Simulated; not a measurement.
# Ionisation of Ag⁺: one atom, several choices of exchange strength α

Aim: the ionisation energy of Ag⁺ ([Kr] 4d10) to Ag²⁺ ([Kr] 4d9) for each choice of exchange strength α, and which comes nearest the tabulated value.

Method: Dirac Kohn-Sham, spin-unpolarised, spherical densities, finite nucleus; open shells fill j = l - 1/2 first. Code: a radial shooting solver on a logarithmic mesh, Libxc functionals.

## Step 1: Starting point

| Quantity | Value |
| --- | --- |
| element | silver (Z = 47) |
| charge | +1 |
| electrons | 46 |
| configuration | [Kr] 4d10 |
| ion | Ag²⁺, [Kr] 4d9 |
| choices | α = 0.631; α = 0.667; α = 0.723; α = 0.8; α = 0.878; α = 1.025; α = 1.026 |

## Step 2: α = 0.631: Ag⁺

Input:

```text
Z 47
configuration [Kr] 4d10
relativity Dirac
functional xalpha 0.631
spin unpolarised
j_filling energy
nucleus finite rms 4.5454 fm
c 137.035999084
```

## Step 3: α = 0.631: Ag²⁺

Input: that of step 2 with these lines changed.

```diff
@@ -1,3 +1,3 @@
 Z 47
-configuration [Kr] 4d10
+configuration [Kr] 4d9
 relativity Dirac
```

## Step 4: α = 0.667: Ag⁺

Input:

```text
Z 47
configuration [Kr] 4d10
relativity Dirac
functional xalpha 0.667
spin unpolarised
j_filling energy
nucleus finite rms 4.5454 fm
c 137.035999084
```

## Step 5: α = 0.667: Ag²⁺

Input: that of step 4 with these lines changed.

```diff
@@ -1,3 +1,3 @@
 Z 47
-configuration [Kr] 4d10
+configuration [Kr] 4d9
 relativity Dirac
```

## Step 6: α = 0.723: Ag⁺

Input:

```text
Z 47
configuration [Kr] 4d10
relativity Dirac
functional xalpha 0.723
spin unpolarised
j_filling energy
nucleus finite rms 4.5454 fm
c 137.035999084
```

## Step 7: α = 0.723: Ag²⁺

Input: that of step 6 with these lines changed.

```diff
@@ -1,3 +1,3 @@
 Z 47
-configuration [Kr] 4d10
+configuration [Kr] 4d9
 relativity Dirac
```

## Step 8: α = 0.8: Ag⁺

Input:

```text
Z 47
configuration [Kr] 4d10
relativity Dirac
functional xalpha 0.8
spin unpolarised
j_filling energy
nucleus finite rms 4.5454 fm
c 137.035999084
```

## Step 9: α = 0.8: Ag²⁺

Input: that of step 8 with these lines changed.

```diff
@@ -1,3 +1,3 @@
 Z 47
-configuration [Kr] 4d10
+configuration [Kr] 4d9
 relativity Dirac
```

## Step 10: α = 0.878: Ag⁺

Input:

```text
Z 47
configuration [Kr] 4d10
relativity Dirac
functional xalpha 0.878
spin unpolarised
j_filling energy
nucleus finite rms 4.5454 fm
c 137.035999084
```

## Step 11: α = 0.878: Ag²⁺

Input: that of step 10 with these lines changed.

```diff
@@ -1,3 +1,3 @@
 Z 47
-configuration [Kr] 4d10
+configuration [Kr] 4d9
 relativity Dirac
```

## Step 12: α = 1.025: Ag⁺

Input:

```text
Z 47
configuration [Kr] 4d10
relativity Dirac
functional xalpha 1.025
spin unpolarised
j_filling energy
nucleus finite rms 4.5454 fm
c 137.035999084
```

## Step 13: α = 1.025: Ag²⁺

Input: that of step 12 with these lines changed.

```diff
@@ -1,3 +1,3 @@
 Z 47
-configuration [Kr] 4d10
+configuration [Kr] 4d9
 relativity Dirac
```

## Step 14: α = 1.026: Ag⁺

Input:

```text
Z 47
configuration [Kr] 4d10
relativity Dirac
functional xalpha 1.026
spin unpolarised
j_filling energy
nucleus finite rms 4.5454 fm
c 137.035999084
```

## Step 15: α = 1.026: Ag²⁺

Input: that of step 14 with these lines changed.

```diff
@@ -1,3 +1,3 @@
 Z 47
-configuration [Kr] 4d10
+configuration [Kr] 4d9
 relativity Dirac
```

Before running it: what results should come out? Wanted: for each run, exchange strength α; E(Ag⁺); Δ-SCF; −ε(HOMO); <r> HOMO; error.

The runs gave:

| exchange strength α | E(Ag⁺) (hartree) | Δ-SCF (eV) | −ε(HOMO) (eV) | <r> HOMO (bohr) | error (eV) |
| --- | --- | --- | --- | --- | --- |
| α = 0.631 | -5300.03622 | 20.023 | 13.734 | 1.421 | -1.46 |
| α = 0.667 | -5307.57923 | 20.650 | 14.283 | 1.409 | -0.83 |
| α = 0.723 | -5319.33465 | 21.648 | 15.163 | 1.391 | +0.16 |
| α = 0.8 | -5335.54179 | 23.069 | 16.424 | 1.366 | +1.58 |
| α = 0.878 | -5352.01062 | 24.562 | 17.761 | 1.343 | +3.08 |
| α = 1.025 | -5383.18787 | 27.528 | 20.442 | 1.302 | +6.04 |
| α = 1.026 | -5383.40059 | 27.549 | 20.461 | 1.302 | +6.06 |

The NIST Atomic Spectra Database lists 21.484 eV (measured). The smallest miss is that of α = 0.723 (+0.16 eV), the largest that of α = 1.026 (+6.06 eV). The ionisation energies span 7.53 eV, the total energies of Ag⁺ 2268 eV: most of the change in the total cancels in the difference. α = 2/3 is LDA exchange; there is no correlation term. The tabulated value is met near α = 0.71. Spin polarisation and multiplet splitting are left out, so open shells lie too high by an amount that depends on their filling.

**Sources of the measured values.**

From NIST Atomic Spectra Database: ionisation energy of Ag⁺ 21.4844 eV.

Time and hardware: 14 timed runs behind this took 0.09 to 0.1 s of wall time each (median 0.1 s), on one thread (processor not recorded).
